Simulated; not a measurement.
# C₄H₁₂BN: one molecule under many settings, part 2 of 2

Gaussian basis; the settings change from run to run. Earlier steps stand in the parts before.

## Step 7: BLYP/cc-pVTZ

Options: multiplicity 3, D3(BJ) with three-body dispersion.

in.yaml

```yaml
crystal:
  periodic: [false, false, false]
  atoms:
    - {symbol: B, position_ang: [1.424921, -1.382227, 1.219094]}
    - {symbol: N, position_ang: [0.524286, -0.340860, 1.079829]}
    - {symbol: C, position_ang: [-0.178024, 0.186143, -0.090778]}
    - {symbol: C, position_ang: [0.183756, -0.599137, -1.339043]}
    - {symbol: C, position_ang: [0.215984, 1.651119, -0.269616]}
    - {symbol: C, position_ang: [-1.680639, 0.086250, 0.164909]}
    - {symbol: H, position_ang: [1.763477, -2.039681, 0.280720]}
    - {symbol: H, position_ang: [1.853580, -1.599371, 2.316767]}
    - {symbol: H, position_ang: [0.281505, 0.175119, 1.914072]}
    - {symbol: H, position_ang: [-0.086889, -1.651706, -1.238962]}
    - {symbol: H, position_ang: [-0.355154, -0.185314, -2.193766]}
    - {symbol: H, position_ang: [1.253510, -0.543689, -1.547895]}
    - {symbol: H, position_ang: [1.288691, 1.738786, -0.453801]}
    - {symbol: H, position_ang: [-0.319517, 2.097644, -1.110686]}
    - {symbol: H, position_ang: [-0.024309, 2.231031, 0.626304]}
    - {symbol: H, position_ang: [-1.959080, 0.635568, 1.069067]}
    - {symbol: H, position_ang: [-1.977983, -0.956304, 0.295280]}
    - {symbol: H, position_ang: [-2.245613, 0.507830, -0.669695]}
basis:
  gaussian: {orbitals: cc-pVTZ}
magnetization: {spin_polarized: true, initial_magnetization: 2}
hamiltonian: {xc: {name: BLYP}, dispersion: d3bjatm}
output: {forces: true}
```

The run is started by

```bash
$ dft run in.yaml --threads 4 --pin off --events-out ev --progress --plain --max-ram 11315MiB
```

Standard output (excerpt; [...] marks lines left out):

```text
Functional definition: BLYP
  name "BLYP"
  cite "Becke, Phys. Rev. A 38, 3098 (1988) doi:10.1103/PhysRevA.38.3098"
  cite "Lee, Yang & Parr, Phys. Rev. B 37, 785 (1988) doi:10.1103/PhysRevB.37.785"
[...]
1763 factors; their error is unknown
[...]
mean field -6504.07454280 eV, -239.0203308278 hartree, gradient 2.2e-5 eV, S^2 2.004256; 8 other end points of the search recorded, 0 dependent functions left out
[...]
reference -6504.07497519 eV, -239.0203467179 hartree; 25, 23 occupied and 323, 325 virtual orbitals, 1763 factors
Total energy: -6504.91505543 eV, -239.0512190971 hartree
Atom 0 at     1.424921    -1.382227     1.219094 Å, force     4.133587    -4.891770     0.543124 eV/Å
Atom 1 at     0.524286    -0.340860     1.079829 Å, force    -4.336769     5.039958    -1.188484 eV/Å
Atom 2 at    -0.178024     0.186143    -0.090778 Å, force     0.082082    -1.075818     0.000024 eV/Å
[...]
Atom 8 at     0.281505     0.175119     1.914072 Å, force     0.265335     0.744252     0.314752 eV/Å
Atom 9 at    -0.086889    -1.651706    -1.238962 Å, force    -0.008708    -0.078061     0.011505 eV/Å
Atom 10 at    -0.355154    -0.185314    -2.193766 Å, force    -0.079012     0.058621    -0.089002 eV/Å
Atom 11 at     1.253510    -0.543689    -1.547895 Å, force     0.106883    -0.009099     0.017842 eV/Å
Atom 12 at     1.288691     1.738786    -0.453801 Å, force     0.111620     0.002153    -0.021201 eV/Å
Atom 13 at    -0.319517     2.097644    -1.110686 Å, force    -0.135653    -0.111392    -0.140626 eV/Å
Atom 14 at    -0.024309     2.231031     0.626304 Å, force    -0.025152     0.116998     0.073525 eV/Å
Atom 15 at    -1.959080     0.635568     1.069067 Å, force    -0.077365     0.068960     0.097208 eV/Å
Atom 16 at    -1.977983    -0.956304     0.295280 Å, force    -0.008653    -0.105867     0.001406 eV/Å
Atom 17 at    -2.245613     0.507830    -0.669695 Å, force     0.015121     0.061458    -0.130191 eV/Å
Dipole moment:    -0.786829     0.877415    -0.322264 e Å
```

Run time: 33 s. Hardware: 4 threads of Arm Neoverse V2, shared host; peak memory 1.8 GiB.

Largest force 6.754 eV/Å, dipole 5.87 D, ⟨S²⟩ 2.004.

## Step 8: LC-wPBE/def2-TZVP

Changes to in.yaml since step 7:

```diff
@@ -22,5 +22,4 @@
 basis:
-  gaussian: {orbitals: cc-pVTZ}
-magnetization: {spin_polarized: true, initial_magnetization: 2}
-hamiltonian: {xc: {name: BLYP}, dispersion: d3bjatm}
+  gaussian: {orbitals: def2-TZVP}
+hamiltonian: {xc: {name: LC-wPBE}}
 output: {forces: true}
```

The command is unchanged.

Standard output (excerpt; [...] marks lines left out):

```text
Functional definition: LC-wPBE
  name "LC-wPBE"
  cite "Vydrov & Scuseria, J. Chem. Phys. 125, 234109 (2006) doi:10.1063/1.2409292"
  cite "Heyd & Scuseria, J. Chem. Phys. 120, 7274 (2004) doi:10.1063/1.1668634"
  cite "Ernzerhof & Perdew, J. Chem. Phys. 109, 3313 (1998) doi:10.1063/1.476928"
  cite "Perdew, Burke & Ernzerhof, Phys. Rev. Lett. 77, 3865 (1996) doi:10.1103/PhysRevLett.77.3865"
  parent pbe
[...]
1572 factors; their error is unknown
577 factors; integrals over basis functions are off by at most 2.0e-5 eV
[...]
mean field -6509.63052936 eV, -239.2245095679 hartree, gradient 1.9e-5 eV, S^2 0.000000; 0 other end points of the search recorded, 0 dependent functions left out
[...]
reference -6509.63052937 eV, -239.2245095682 hartree; 24, 24 occupied and 234, 234 virtual orbitals, 1572 factors
Total energy: -6509.63052937 eV, -239.2245095682 hartree
[...]
Atom 8 at     0.281505     0.175119     1.914072 Å, force     0.020545    -0.028455    -0.017506 eV/Å
Atom 9 at    -0.086889    -1.651706    -1.238962 Å, force     0.005209     0.045612     0.001615 eV/Å
Atom 10 at    -0.355154    -0.185314    -2.193766 Å, force     0.019883    -0.015646     0.030515 eV/Å
Atom 11 at     1.253510    -0.543689    -1.547895 Å, force    -0.043608     0.005324     0.012888 eV/Å
Atom 12 at     1.288691     1.738786    -0.453801 Å, force    -0.044297    -0.008221     0.007120 eV/Å
Atom 13 at    -0.319517     2.097644    -1.110686 Å, force     0.023319    -0.025240     0.033871 eV/Å
Atom 14 at    -0.024309     2.231031     0.626304 Å, force     0.008486    -0.031086    -0.038988 eV/Å
Atom 15 at    -1.959080     0.635568     1.069067 Å, force     0.018060    -0.023563    -0.041209 eV/Å
Atom 16 at    -1.977983    -0.956304     0.295280 Å, force     0.016757     0.041954    -0.007075 eV/Å
Atom 17 at    -2.245613     0.507830    -0.669695 Å, force     0.029100    -0.019989     0.032381 eV/Å
Dipole moment:    -0.284051     0.314710    -0.094967 e Å
```

It took 4.6 s on 4 threads of Arm Neoverse V2, shared host.

Largest force 0.051 eV/Å, dipole 2.09 D.

## Step 9: revPBE0/ANO-RCC-VTZP

This run has unrestricted orbitals, atoms shaken by 0.03 Å, a grid of angular degree 23, D3(BJ) dispersion, high accuracy, the search for lower states set to light.

in.yaml

```yaml
crystal:
  periodic: [false, false, false]
  atoms:
    - {symbol: B, position_ang: [1.402023, -1.415106, 1.178753]}
    - {symbol: N, position_ang: [0.527516, -0.330904, 1.106742]}
    - {symbol: C, position_ang: [-0.139898, 0.178920, -0.081677]}
    - {symbol: C, position_ang: [0.214760, -0.597722, -1.384141]}
    - {symbol: C, position_ang: [0.225622, 1.674495, -0.263532]}
    - {symbol: C, position_ang: [-1.647452, 0.096772, 0.179802]}
    - {symbol: H, position_ang: [1.829095, -2.019941, 0.288225]}
    - {symbol: H, position_ang: [1.836646, -1.564200, 2.286351]}
    - {symbol: H, position_ang: [0.272417, 0.172647, 1.936642]}
    - {symbol: H, position_ang: [-0.076780, -1.656693, -1.228561]}
    - {symbol: H, position_ang: [-0.317617, -0.179747, -2.180643]}
    - {symbol: H, position_ang: [1.262173, -0.508069, -1.484993]}
    - {symbol: H, position_ang: [1.313064, 1.756579, -0.498405]}
    - {symbol: H, position_ang: [-0.303117, 2.065011, -1.079701]}
    - {symbol: H, position_ang: [-0.001075, 2.238552, 0.570778]}
    - {symbol: H, position_ang: [-1.983563, 0.639486, 1.068677]}
    - {symbol: H, position_ang: [-1.954800, -0.948111, 0.277010]}
    - {symbol: H, position_ang: [-2.241030, 0.510522, -0.654265]}
basis:
  gaussian: {orbitals: ANO-RCC-VTZP, final_grid: {core_spheres: 8, valence_spheres: 7, degree: 23}}
magnetization: {spin_polarized: true, initial_magnetization: 0}
hamiltonian: {xc: {name: revPBE0}, dispersion: d3bj}
accuracy: high
scf: {lower_state_search: light}
output: {forces: true}
```

Same command.

Standard output (excerpt; [...] marks lines left out):

```text
Functional definition: revPBE0
  name "revPBE0"
  cite "Zhang & Yang, Phys. Rev. Lett. 80, 890 (1998) doi:10.1103/PhysRevLett.80.890"
  cite "Adamo & Barone, J. Chem. Phys. 110, 6158 (1999) doi:10.1063/1.478522"
  cite "Perdew, Burke & Ernzerhof, Phys. Rev. Lett. 77, 3865 (1996) doi:10.1103/PhysRevLett.77.3865"
[...]
6712 factors; integrals over basis functions are off by at most 3.0e-9 eV
[...]
mean field -6513.46713386 eV, -239.3655021829 hartree, gradient 4.4e-8 eV, S^2 0.000000; 0 other end points of the search recorded, 0 dependent functions left out
[...]
reference -6513.46714078 eV, -239.3655024371 hartree; 24, 24 occupied and 324, 324 virtual orbitals, 6712 factors
Total energy: -6514.35625800 eV, -239.3981768921 hartree
Relativity: scalar
Atom 0 at     1.402023    -1.415106     1.178753 Å, force     0.063681     1.266949     1.584300 eV/Å
[...]
Atom 8 at     0.272417     0.172647     1.936642 Å, force     0.022940    -0.007330     0.129469 eV/Å
Atom 9 at    -0.076780    -1.656693    -1.228561 Å, force     0.285780     0.516693    -0.360897 eV/Å
Atom 10 at    -0.317617    -0.179747    -2.180643 Å, force    -0.704536     0.617391    -1.297766 eV/Å
Atom 11 at     1.262173    -0.508069    -1.484993 Å, force     1.174590    -0.148917    -0.597364 eV/Å
Atom 12 at     1.313064     1.756579    -0.498405 Å, force    -0.673241     0.046288     0.292479 eV/Å
Atom 13 at    -0.303117     2.065011    -1.079701 Å, force    -0.832717     0.624094    -1.279954 eV/Å
Atom 14 at    -0.001075     2.238552     0.570778 Å, force    -0.414609     1.160627     1.963176 eV/Å
Atom 15 at    -1.983563     0.639486     1.068677 Å, force     0.302887    -0.049654     0.082628 eV/Å
Atom 16 at    -1.954800    -0.948111     0.277010 Å, force     0.044120     0.028215     0.136745 eV/Å
Atom 17 at    -2.241030     0.510522    -0.654265 Å, force     0.334627    -0.071404     0.138797 eV/Å
Dipole moment:    -0.291648     0.299554    -0.117404 e Å
```

Run time: 8.1 min. Hardware: 4 threads of Arm Neoverse V2, shared host; peak memory 6.2 GiB.

Largest force 3.260 eV/Å, dipole 2.09 D, ⟨S²⟩ 0.000.

## Step 10: rPW86-PBE/cc-pVDZ

Options: unrestricted orbitals, finite nuclei.

in.yaml

```yaml
crystal:
  periodic: [false, false, false]
  atoms:
    - {symbol: B, position_ang: [1.424921, -1.382227, 1.219094]}
    - {symbol: N, position_ang: [0.524286, -0.340860, 1.079829]}
    - {symbol: C, position_ang: [-0.178024, 0.186143, -0.090778]}
    - {symbol: C, position_ang: [0.183756, -0.599137, -1.339043]}
    - {symbol: C, position_ang: [0.215984, 1.651119, -0.269616]}
    - {symbol: C, position_ang: [-1.680639, 0.086250, 0.164909]}
    - {symbol: H, position_ang: [1.763477, -2.039681, 0.280720]}
    - {symbol: H, position_ang: [1.853580, -1.599371, 2.316767]}
    - {symbol: H, position_ang: [0.281505, 0.175119, 1.914072]}
    - {symbol: H, position_ang: [-0.086889, -1.651706, -1.238962]}
    - {symbol: H, position_ang: [-0.355154, -0.185314, -2.193766]}
    - {symbol: H, position_ang: [1.253510, -0.543689, -1.547895]}
    - {symbol: H, position_ang: [1.288691, 1.738786, -0.453801]}
    - {symbol: H, position_ang: [-0.319517, 2.097644, -1.110686]}
    - {symbol: H, position_ang: [-0.024309, 2.231031, 0.626304]}
    - {symbol: H, position_ang: [-1.959080, 0.635568, 1.069067]}
    - {symbol: H, position_ang: [-1.977983, -0.956304, 0.295280]}
    - {symbol: H, position_ang: [-2.245613, 0.507830, -0.669695]}
basis:
  gaussian: {orbitals: cc-pVDZ, nuclear_model: gaussian}
magnetization: {spin_polarized: true, initial_magnetization: 0}
hamiltonian: {xc: {name: rPW86-PBE}}
output: {forces: true}
```

Same command.

Standard output (excerpt; [...] marks lines left out):

```text
Functional definition: rPW86-PBE
  name "rPW86-PBE"
  cite "Murray, Lee & Langreth, J. Chem. Theory Comput. 5, 2754 (2009) doi:10.1021/ct900365q"
  cite "Perdew, Burke & Ernzerhof, Phys. Rev. Lett. 77, 3865 (1996) doi:10.1103/PhysRevLett.77.3865"
  parent pbe
[...]
1768 factors; their error is unknown
[...]
mean field -6526.19296287 eV, -239.8331677729 hartree, gradient 1.3e-5 eV, S^2 0.000000; 0 other end points of the search recorded, 0 dependent functions left out
[...]
reference -6526.19307799 eV, -239.8331720036 hartree; 24, 24 occupied and 120, 120 virtual orbitals, 1768 factors
Total energy: -6526.19307799 eV, -239.8331720036 hartree
Atom 0 at     1.424921    -1.382227     1.219094 Å, force     0.202853    -0.220284     0.067350 eV/Å
Atom 1 at     0.524286    -0.340860     1.079829 Å, force     0.124234    -0.148584     0.005009 eV/Å
[...]
Atom 8 at     0.281505     0.175119     1.914072 Å, force    -0.150172     0.312156     0.483777 eV/Å
Atom 9 at    -0.086889    -1.651706    -1.238962 Å, force    -0.108183    -0.460915     0.011303 eV/Å
Atom 10 at    -0.355154    -0.185314    -2.193766 Å, force    -0.224127     0.161850    -0.392367 eV/Å
Atom 11 at     1.253510    -0.543689    -1.547895 Å, force     0.458579     0.007308    -0.119039 eV/Å
Atom 12 at     1.288691     1.738786    -0.453801 Å, force     0.473045     0.074328    -0.084360 eV/Å
Atom 13 at    -0.319517     2.097644    -1.110686 Å, force    -0.224737     0.226373    -0.364276 eV/Å
Atom 14 at    -0.024309     2.231031     0.626304 Å, force    -0.094911     0.287402     0.382281 eV/Å
Atom 15 at    -1.959080     0.635568     1.069067 Å, force    -0.157779     0.235433     0.396545 eV/Å
Atom 16 at    -1.977983    -0.956304     0.295280 Å, force    -0.165709    -0.452712     0.062091 eV/Å
Atom 17 at    -2.245613     0.507830    -0.669695 Å, force    -0.277500     0.182946    -0.352460 eV/Å
Dipole moment:    -0.312739     0.346877    -0.103098 e Å
```

Run time: 9 s. Hardware: 4 threads of Arm Neoverse V2, shared host.

Largest force 0.595 eV/Å, dipole 2.30 D, ⟨S²⟩ 0.000.

## Step 11: The runs in one table

```
               level  charge  multiplicity              geometry  functions  energy (eV)     time
  rPW86-PBE/def2-SVP       0             1                shaken        144    -6502.714      6 s
      B3LYP5/cc-pVTZ       0             1               relaxed        348    -6509.288      9 s
       BHLYP/cc-pVTZ       0             1               relaxed        348    -6509.559     44 s
PBE0-DH/ANO-RCC-VTZP       0             1               relaxed        348    -6508.950  2.9 min
      HF/aug-cc-pVTZ       0             1  shaken, point charge        552    -6457.549      7 s
        BLYP/cc-pVTZ       0             3               relaxed        348    -6504.915     33 s
   LC-wPBE/def2-TZVP       0             1               relaxed        258    -6509.631    4.6 s
revPBE0/ANO-RCC-VTZP       0             1                shaken        348    -6514.356  8.1 min
   rPW86-PBE/cc-pVDZ       0             1               relaxed        144    -6526.193      9 s
```

## Step 12: What came out

The summary covers parts 1 to 2.

```
                                         quantity                          value
                                             runs                              9
                                         quickest       LC-wPBE/def2-TZVP, 4.6 s
                                          slowest  revPBE0/ANO-RCC-VTZP, 8.1 min
spread of total energies, same state and geometry                        17.2 eV
                  dipole, same state and geometry                 2.09 to 2.30 D
```

revPBE0/ANO-RCC-VTZP took 105 times as long as LC-wPBE/def2-TZVP. The jobs differ in tasks and options as well as level. Total energies at one charge and spin differ by 17 eV between levels, so only differences within one level mean anything. At the PBE0-D4/def2-TZVP geometry and in the same state, the sound runs without point charges leave forces up to 0.60 eV/Å (rPW86-PBE/cc-pVDZ), against 3.3 eV/Å where the atoms were moved. At that geometry and state the dipole changes by 10 % between the lowest and highest value.
